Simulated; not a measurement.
# Nudged elastic band run: HW8C8Cl

The input (input.yaml):

```yaml
crystal:
  lattice:
    - [5.74906, 0.0, 0.0]
    - [-2.87453, 4.978832, 0.0]
    - [0.0, 0.0, 17.224885]
  atoms:
    - { symbol: W, position: [0.0, 0.0, 0.0580555] }
    - { symbol: C, position: [0.33344262, 0.16687983, 0.13507979] }
    - { symbol: W, position: [5.435e-05, -0.00016931, 0.22474417] }
    - { symbol: C, position: [0.33312541, 0.16598036, 0.29005134] }
    - { symbol: W, position: [0.0, 0.5, 0.0580555] }
    - { symbol: C, position: [0.33326323, 0.66652746, 0.13520015] }
    - { symbol: W, position: [0.00083623, 0.50038025, 0.22502452] }
    - { symbol: C, position: [0.33397096, 0.66759113, 0.29105029] }
    - { symbol: W, position: [0.5, 0.0, 0.0580555] }
    - { symbol: C, position: [0.83337899, 0.16670296, 0.13515167] }
    - { symbol: W, position: [0.49981099, -0.00016578, 0.2245111] }
    - { symbol: C, position: [0.83325786, 0.16647017, 0.29032966] }
    - { symbol: W, position: [0.5, 0.5, 0.0580555] }
    - { symbol: C, position: [0.83334129, 0.666559, 0.13516738] }
    - { symbol: W, position: [0.4999453, 0.50010071, 0.2249228] }
    - { symbol: C, position: [0.8339492, 0.66674041, 0.2902352] }
    - { symbol: Cl, position: [0.65913105, -0.0784949, 0.45198967] }
    - { symbol: H, position: [0.50008412, -0.2044706, 0.39290491] }
basis:
  ecutwfc: 420.0
kpoints:
  mp_grid: { grid: [5, 5, 1] }
hamiltonian:
  xc: pbe
  dispersion: d3bj
  pseudopotentials: { kind: paw, paw: { folder: soft_1 } }
scf:
  occupations: { method: fermi_dirac, width: 0.05 }
  lower_state_search: "off"
neb:
  images: 7
  f_tol: 0.05
  initial_path: idpp
  max_iterations: 26
  optimiser: fire
  spring: { min: 2.0, max: 10.0 }
  constraints: [{ sites: [0, 4, 8, 12] }]
  final_atoms:
    - { symbol: W, position: [0.0, 0.0, 0.05805554] }
    - { symbol: C, position: [0.33410498, 0.16820996, 0.13501654] }
    - { symbol: W, position: [4.366e-05, -4.366e-05, 0.22329804] }
    - { symbol: C, position: [0.32972676, 0.15945352, 0.29218973] }
    - { symbol: W, position: [0.0, 0.5, 0.05805554] }
    - { symbol: C, position: [0.33410498, 0.66589502, 0.13501654] }
    - { symbol: W, position: [4.366e-05, 0.50008732, 0.22329804] }
    - { symbol: C, position: [0.32972676, 0.67027324, 0.29218973] }
    - { symbol: W, position: [0.5, 0.0, 0.05805554] }
    - { symbol: C, position: [0.83333333, 0.16666667, 0.13643847] }
    - { symbol: W, position: [0.49991268, -4.366e-05, 0.22329804] }
    - { symbol: C, position: [0.83333333, 0.16666667, 0.29746492] }
    - { symbol: W, position: [0.5, 0.5, 0.05805554] }
    - { symbol: C, position: [0.83179004, 0.66589502, 0.13501654] }
    - { symbol: W, position: [0.5, 0.5, 0.22638453] }
    - { symbol: C, position: [0.84054648, 0.67027324, 0.29218973] }
    - { symbol: Cl, position: [0.83333333, 0.16666667, 0.39665032] }
    - { symbol: H, position: [1.16666667, 0.83333333, 0.30470827] }
  order_check: true
```

Command:

```bash
$ dft run input.yaml --threads 4 --pin off --max-ram 10240MiB --backend cpu --events-out ev --progress --plain --runs-dir out
```

Output, in part (warnings, iteration lines):

```
NEB end point (image 0): max|allowed force component| = 2.045e-2 eV/Å (the criterion of neb.relax_end_points is 1.000e-2)
NEB end point (image 8): max|allowed force component| = 1.236e-2 eV/Å (the criterion of neb.relax_end_points is 1.000e-2)
NEB iter   1: max|band force component| = 4.020e0 eV/Å  barrier→ = 3.1885 eV  barrier← = 3.2720 eV  Δτ_max = 0.0697 Å  (108 SCF iters)
NEB iter   2: max|band force component| = 4.160e0 eV/Å  barrier→ = 3.0567 eV  barrier← = 3.1402 eV  Δτ_max = 0.1462 Å  (58 SCF iters)
NEB iter   3: max|band force component| = 4.404e0 eV/Å  barrier→ = 2.8226 eV  barrier← = 2.9061 eV  Δτ_max = 0.0743 Å  (60 SCF iters)
NEB iter   4: max|band force component| = 4.740e0 eV/Å  barrier→ = 2.7049 eV  barrier← = 2.7884 eV  Δτ_max = 0.1365 Å  (52 SCF iters)
NEB iter   5: max|band force component| = 4.959e0 eV/Å  barrier→ = 2.4719 eV  barrier← = 2.5554 eV  Δτ_max = 0.0737 Å  (56 SCF iters)
NEB iter   6: max|band force component| = 4.726e0 eV/Å  barrier→ = 2.3513 eV  barrier← = 2.4348 eV  Δτ_max = 0.1446 Å  (51 SCF iters)
NEB iter   7: max|band force component| = 3.641e0 eV/Å  barrier→ = 2.1117 eV  barrier← = 2.1952 eV  Δτ_max = 0.0569 Å  (54 SCF iters)
NEB iter   8: max|band force component| = 3.203e0 eV/Å  barrier→ = 1.9942 eV  barrier← = 2.0777 eV  Δτ_max = 0.1076 Å  (49 SCF iters)
NEB iter   9: max|band force component| = 2.295e0 eV/Å  barrier→ = 1.7704 eV  barrier← = 1.8538 eV  Δτ_max = 0.0379 Å  (54 SCF iters)
NEB iter  10: max|band force component| = 2.047e0 eV/Å  barrier→ = 1.6721 eV  barrier← = 1.7555 eV  Δτ_max = 0.0715 Å  (48 SCF iters)
NEB iter  11: max|band force component| = 1.897e0 eV/Å  barrier→ = 1.4897 eV  barrier← = 1.5732 eV  Δτ_max = 0.0299 Å  (50 SCF iters)
NEB iter  12: max|band force component| = 1.842e0 eV/Å  barrier→ = 1.4107 eV  barrier← = 1.4942 eV  Δτ_max = 0.0619 Å  (49 SCF iters)
NEB iter  13: max|band force component| = 2.333e0 eV/Å  barrier→ = 1.2598 eV  barrier← = 1.3433 eV  Δτ_max = 0.1014 Å  (51 SCF iters)
NEB iter  14: max|band force component| = 2.990e0 eV/Å  barrier→ = 1.0418 eV  barrier← = 1.1253 eV  Δτ_max = 0.1493 Å  (50 SCF iters)
NEB iter  15: max|band force component| = 3.102e0 eV/Å  barrier→ = 0.7606 eV  barrier← = 0.8441 eV  Δτ_max = 0.0465 Å  (53 SCF iters)
NEB iter  16: max|band force component| = 3.326e0 eV/Å  barrier→ = 0.6874 eV  barrier← = 0.7709 eV  Δτ_max = 0.0964 Å  (48 SCF iters)
NEB iter  17: max|band force component| = 3.036e0 eV/Å  barrier→ = 0.5505 eV  barrier← = 0.6340 eV  Δτ_max = 0.1410 Å  (50 SCF iters)
NEB iter  18: max|band force component| = 2.156e0 eV/Å  barrier→ = 0.4136 eV  barrier← = 0.4971 eV  Δτ_max = 0.1482 Å  (53 SCF iters)
NEB iter  19: max|band force component| = 3.950e0 eV/Å  barrier→ = 0.4386 eV  barrier← = 0.5221 eV  Δτ_max = 0.0638 Å  (52 SCF iters)
NEB iter  20: max|band force component| = 1.270e0 eV/Å  barrier→ = 0.3494 eV  barrier← = 0.4328 eV  Δτ_max = 0.0665 Å  (46 SCF iters)
NEB iter  21: max|band force component| = 2.178e0 eV/Å  barrier→ = 0.3425 eV  barrier← = 0.4259 eV  Δτ_max = 0.0083 Å  (48 SCF iters)
NEB iter  22: max|band force component| = 2.070e0 eV/Å  barrier→ = 0.3367 eV  barrier← = 0.4201 eV  Δτ_max = 0.0160 Å  (35 SCF iters)
NEB iter  23: max|band force component| = 1.839e0 eV/Å  barrier→ = 0.3272 eV  barrier← = 0.4106 eV  Δτ_max = 0.0229 Å  (38 SCF iters)
NEB iter  24: max|band force component| = 1.484e0 eV/Å  barrier→ = 0.3174 eV  barrier← = 0.4009 eV  Δτ_max = 0.0281 Å  (41 SCF iters)
NEB iter  25: max|band force component| = 1.073e0 eV/Å  barrier→ = 0.3107 eV  barrier← = 0.3942 eV  Δτ_max = 0.0312 Å  (43 SCF iters)
NEB iter  26: max|band force component| = 1.633e0 eV/Å  barrier→ = 0.3072 eV  barrier← = 0.3906 eV  Δτ_max = 0.0328 Å  (42 SCF iters)
Error: NEB band did not converge after 26 iterations: max|band force component| = 1.63e0 eV/Å (threshold 5.0e-2); raise `neb.max_iterations` in a new run, which can start from the last band evaluated (`neb.initial_path`, with `crystal.atoms` and `neb.final_atoms` set to its first and last images), …
```

It did not converge within its limit. The band didn't meet its force threshold, so its energies are provisional: the largest band force was still 1.63 eV/Å, and over the last iterations the top moved between 0.31 and 0.32 eV. Neighbouring images lie up to 1.8 Å apart, so the band is torn or far too coarse. Inner images lie below an end point, which means an intermediate or an end that isn't the lowest structure nearby. Limits of this set-up: coarse k mesh, thin slab, slab without dipole correction.

Final band (atoms are numbered from 1 in the order of the input):

```tsv
image	path coordinate (Å)	energy (eV)	Cl17–H18 (Å)	W3–H18 (Å)	W7–H18 (Å)
0	0.00	0.00	1.32	3.83	3.82
1	1.14	0.06	1.29	4.10	4.31
2	2.14	0.11	1.29	4.29	4.00
3	3.13	0.14	1.29	4.32	3.63
4	3.89	0.19	1.30	4.25	3.27
5	4.40	0.31	1.31	4.09	2.97
6	4.86	0.14	1.60	3.67	2.74
7	5.61	-1.70	2.50	3.06	2.58
8	7.37	-0.08	3.68	2.17	2.17
```

Run time: 56 min on 4 threads of Arm Neoverse V1, on a shared host, peak memory 3.6 GiB.
